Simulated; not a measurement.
# NbN: stress in a strained cell

NbN is deformed so: zz strain of +1 %. What stress and forces result, by LAPW, PAW and all-electron datasets made for the crystal?

Method: DFT PBE, scalar-relativistic.

### Step 1. The starting structure

The structure is cubic, space group Fm-3m (No. 225). Conventional cell: a = 4.389 Å, b = 4.389 Å, c = 4.389 Å, α = 90.00°, β = 90.00°, γ = 90.00°. Nb (site symmetry m-3m) is surrounded by 6 N at 2.19 Å. N (site symmetry m-3m) is surrounded by 6 Nb at 2.19 Å.

As a file:

```xyz
2
Lattice="0.0000 2.1945 2.1945 2.1945 0.0000 2.1945 2.1945 2.1945 0.0000" Properties=species:S:1:pos:R:3 pbc="T T T"
Nb    2.1945    2.1945    2.1945
N     0.0000    0.0000    0.0000
```

Atoms are numbered in the order of the input: Nb1, N2.

### Step 2. The deformed structure

Space group Fm-3m before, I4/mmm after.

### Step 3. All-electron LAPW

File input.yaml:

```yaml
crystal:
  lattice:
    - [0.0, 2.1945, 2.216445]
    - [2.1945, 0.0, 2.216445]
    - [2.1945, 2.1945, 0.0]
  atoms:
    - { symbol: Nb, position: [0.5, 0.5, 0.5] }
    - { symbol: "N", position: [0.0, 0.0, 0.0] }
kpoints:
  mp_grid: { grid: [13, 13, 13] }
  band_path:
    path:
      - [0.0, 0.0, 0.0]
      - [0.0, 0.5, 0.5]
      - [0.25, 0.75, 0.5]
      - [0.0, 0.5, 0.0]
      - [0.0, 0.0, 0.0]
      - [0.5, 0.5, 0.0]
      - [0.3725370062, 0.6274629938, 0.0]
      - [-0.3725370062, 0.3725370062, 0.0]
      - [0.0, 0.0, 0.0]
    npoints: 5
scf:
  occupations: { method: fermi_dirac, width: 0.08 }
hamiltonian:
  xc: pbe
  pseudopotentials: { kind: all_electron, lapw: { basis_error: 0.00025 } }
output:
  forces: true
  stress: true
  eigenvalues: true
```

Started as:

```console
dft run input.yaml --threads 1 --pin off --max-ram 3072MiB --backend cpu --events-out ev --progress --plain --runs-dir out
```

Standard output, shortened:

```text
LAPW: plane waves up to 9.786 Å⁻¹, error target 2.5e-4 eV per atom; small_component_spin mean_spin; N in spheres of 1.003 Å, 7 of its electrons in bands, Dirac shells []; Nb in spheres of 1.191 Å, 31 of its electrons in bands, Dirac shells []
[...]
Pseudopotentials: kind: all_electron
Pseudopotential: Nb, LAPW, valence charge 31, Koelling and Harmon's equation, gaussian nucleus
Pseudopotential: N, LAPW, valence charge 7, Koelling and Harmon's equation, gaussian nucleus
Functional definition: PBE
[...]
Crystal: 2 atoms, lattice volume = 21.348 Å³
Basis set: ecut = 364.8875536386621 eV, 331 PW (Γ), exchange–correlation at level 2
Bands: 23, of which v1, the nominal top of the filled ones, is band 19 counted from 1 (18 counted from 0)
Symmetry: 16 space group operations
Space group: I4/mmm (ITA 139), of the structure as read, at distance tolerance 2.8e-5 Å
k-points: 196 of 2197
[...]
SCF iter   1: F=—  HF=-105441.193898 eV  |F-HF|=—  |Δ(HF+E_count)|=         —  Δρ=1.65e-1  dr2=7.22e0  ethr=1.90e-2  ⟨swp⟩=2.0  Hψ=54516  notcnv=0
[...]
the basis was enlarged: its passes take 532.1 KiB over the memory plan, 1 of 1 planned eigensolver slots
[...]
SCF iter  10: F=-105437.788585 eV  HF=-105437.788585 eV  |F-HF|=8.99e-8  |Δ(HF+E_count)|=   2.74e-7  Δρ=1.64e-5  dr2=7.93e-8  ethr=2.17e-9  ⟨swp⟩=2.0  Hψ=14806  notcnv=0
[...]
NSCF: frozen V_eff on 41 k-points
SCF converged after 10 iterations
Free energy (F): -105437.788585 eV
[...]
E sigma→0 (E₀):  -105437.779556 eV
Entropy (-TS):   -0.018059 eV (-9.030 meV/atom)
Fermi energy:    22.318751 eV
[...]
--- Forces (eV/Å), atoms counted from 1 ---
  atom   1  Nb     0.00000000    -0.00000000     0.00000000
  atom   2  N     -0.00000000     0.00000000     0.00000000
[...]
--- Stress (GPa, compression-positive) ---
        5.817484       0.000000       0.000000
        0.000000       5.817484       0.000000
        0.000000       0.000000      -0.065013
  P = ⅓ Tr σ = 3.8567 GPa (38.567 kbar)
--- Band table (eV; the first three rows and the last of 196) ---
[...]
```

Wall time 62 s (1 thread of Arm Neoverse V1, shared host); peak memory 0.81 GiB.

Read from it: pressure 3.86 GPa; no gap.

### Step 4. PAW on the default files

File input.yaml:

```yaml
crystal:
  lattice:
    - [0.0, 2.1945, 2.216445]
    - [2.1945, 0.0, 2.216445]
    - [2.1945, 2.1945, 0.0]
  atoms:
    - { symbol: Nb, position: [0.5, 0.5, 0.5] }
    - { symbol: "N", position: [0.0, 0.0, 0.0] }
kpoints:
  mp_grid: { grid: [13, 13, 13] }
scf:
  occupations: { method: fermi_dirac, width: 0.08 }
hamiltonian:
  xc: pbe
  pseudopotentials: { kind: paw }
output:
  forces: true
  stress: true
  eigenvalues: true
  efg: { contact_densities: true }
```

Started as:

```console
dft run input.yaml --threads 1 --pin off --max-ram 3072MiB --backend cpu --events-out ev --progress --plain --runs-dir out
```

Standard output, shortened:

```text
Nb: output.efg is read without spin–orbit coupling, which moves field gradients at and beside such atoms by some per cent and up to a factor of two; PAW files take it under magnetization.noncollinear and magnetization.spin_orbit
[...]
Pseudopotentials: kind: paw
Pseudopotential: Nb, paw, valence charge 13, recommended cutoff 420 eV (normal)
Pseudopotential: N, paw, valence charge 5, recommended cutoff 420 eV (normal)
[... 1 set-up line as earlier in the session ...]
[...]
Crystal: 2 atoms, lattice volume = 21.348 Å³
Basis set: ecut = 420 eV, 411 PW (Γ), exchange–correlation on 48×48×48 points (8 copies of the dense FFT grid, shifted against one another)
Bands: 13, of which v1, the nominal top of the filled ones, is band 9 counted from 1 (8 counted from 0)
[... 2 set-up lines as earlier in the session ...]
k-points: 196 of 2197
[...]
  atom   1  Nb     0.00000000    -0.00000000     0.00000000
  atom   2  N     -0.00000000     0.00000000    -0.00000000
[...]
--- Stress (GPa, compression-positive) ---
        5.857336       0.000000       0.000000
        0.000000       5.857336       0.000000
        0.000000      -0.000000      -0.023066
  P = ⅓ Tr σ = 3.8972 GPa (38.972 kbar)
--- PAW observables at the nuclei: V_zz in 10²¹ V/m², potentials from the cell's mean, atoms counted from 1 ---
  atom   1  Nb V_zz =    +1.756468   η = 0.0000   by run symmetry: allowed
            electrostatic potential = -6145.322563 V   contact ρ = 540902.182755 e/Å³
  atom   2  N  V_zz =    +0.341879   η = 0.0000   by run symmetry: allowed
            electrostatic potential = -526.048192 V   contact ρ = 1414.478888 e/Å³
--- Band table (eV; the first three rows and the last of 196) ---
  k-point 0: bands = ["-35.9409", "-11.6137", "-11.6130", "-11.6130", "2.8725", "17.0964", "17.1399", "17.1399", "18.3810", "18.4911", "18.4911", "20.2404", "20.3651", "23.6183", "29.8205", "42.9152", "42.9152"]
[...]
```

It took 5.8 s on 1 thread of Arm Neoverse V1, shared host; peak memory 0.37 GiB.

Read from it: pressure 3.90 GPa; no gap; Vzz Nb1 1.76 (η = 0.00), N2 0.34 (η = 0.00) (10²¹ V/m²).

### Step 5. Datasets made for this crystal

input.yaml, as its differences from that of step 4:

```diff
@@ -14,3 +14,3 @@
   xc: pbe
-  pseudopotentials: { kind: paw }
+  pseudopotentials: { kind: all_electron, datasets: crystal }
 output:
```

Started as:

```console
dft run input.yaml --threads 1 --pin off --max-ram 3072MiB --backend cpu --events-out ev --progress --plain --runs-dir out
```

Standard output, shortened:

```text
[...]
band count auto-derived: 15 (N_el = 18.0; filled up to band 9; 13 by the electrons, moments and atoms)
Nb: output.efg is read without spin–orbit coupling, which moves field gradients at and beside such atoms by some per cent and up to a factor of two; PAW files take it under magnetization.noncollinear and magnetization.spin_orbit
[...]
[... 1 set-up line as earlier in the session ...]
Pseudopotential: Nb, paw, valence charge 13, recommended cutoff 360 eV (normal), Koelling and Harmon's equation, gaussian nucleus
Pseudopotential: N, paw, valence charge 5, recommended cutoff 360 eV (normal), Koelling and Harmon's equation, gaussian nucleus
[... 1 set-up line as earlier in the session ...]
[...]
Crystal: 2 atoms, lattice volume = 21.348 Å³
Basis set: ecut = 360 eV, 331 PW (Γ), exchange–correlation on 40×40×40 points (8 copies of the dense FFT grid, shifted against one another)
[...]
--- Forces (eV/Å), atoms counted from 1 ---
  atom   1  Nb     0.00000000    -0.00000000     0.00000000
  atom   2  N     -0.00000000     0.00000000    -0.00000000
[...]
--- Stress (GPa, compression-positive) ---
        5.816834       0.000000       0.000000
        0.000000       5.816834       0.000000
        0.000000       0.000000      -0.065797
  P = ⅓ Tr σ = 3.8560 GPa (38.560 kbar)
--- PAW observables at the nuclei: V_zz in 10²¹ V/m², potentials from the cell's mean, atoms counted from 1 ---
  atom   1  Nb V_zz =    +1.803522   η = 0.0000   by run symmetry: allowed
            electrostatic potential = -6145.393422 V   contact ρ = 540962.035262 e/Å³
  atom   2  N  V_zz =    +0.342730   η = 0.0000   by run symmetry: allowed
            electrostatic potential = -526.088748 V   contact ρ = 1414.740789 e/Å³
--- Band table (eV; the first three rows and the last of 196) ---
  k-point 0: bands = ["-34.0762", "-9.7470", "-9.7462", "-9.7462", "4.7417", "18.9618", "19.0054", "19.0054", "20.2452", "20.3555", "20.3555", "22.1027", "22.2272", "25.4969"]
[...]
```

Wall time 26 s (1 thread of Arm Neoverse V1, shared host); peak memory 0.58 GiB.

Result: pressure 3.86 GPa; no gap; Vzz Nb1 1.80 (η = 0.00), N2 0.34 (η = 0.00) (10²¹ V/m²).

### Step 6. Stress and forces compared

Stress (GPa, compression positive):

```
          method    xx    yy     zz    yz    xz    xy
            LAPW  5.82  5.82  -0.07  0.00  0.00  0.00
             PAW  5.86  5.86  -0.02  0.00  0.00  0.00
crystal datasets  5.82  5.82  -0.07  0.00  0.00  0.00
```

| method | pressure (GPa) | Vzz Nb1 (10²¹ V/m²) | Vzz N2 (10²¹ V/m²) | SCF cycles, all passes |
| --- | --- | --- | --- | --- |
| LAPW | 3.86 | – | – | 10 |
| PAW | 3.90 | 1.76 | 0.34 | 6 |
| crystal datasets | 3.86 | 1.80 | 0.34 | 9 |

### Step 7. Results

| quantity | value |
| --- | --- |
| pressure | LAPW 3.86, PAW 3.90, crystal datasets 3.86 GPa |
| largest shear or deviatoric stress (LAPW) | 3.92 GPa |

What this shows: The largest part of the stress beyond the pressure is 3.92 GPa in size, in the zz component; the atoms are carried along and not relaxed. No run of the undeformed cell stands beside it, so the pressure holds what the given cell had before the change. PAW: stress within 0.04 GPa of LAPW. Crystal datasets: stress within 0.01 GPa of LAPW.
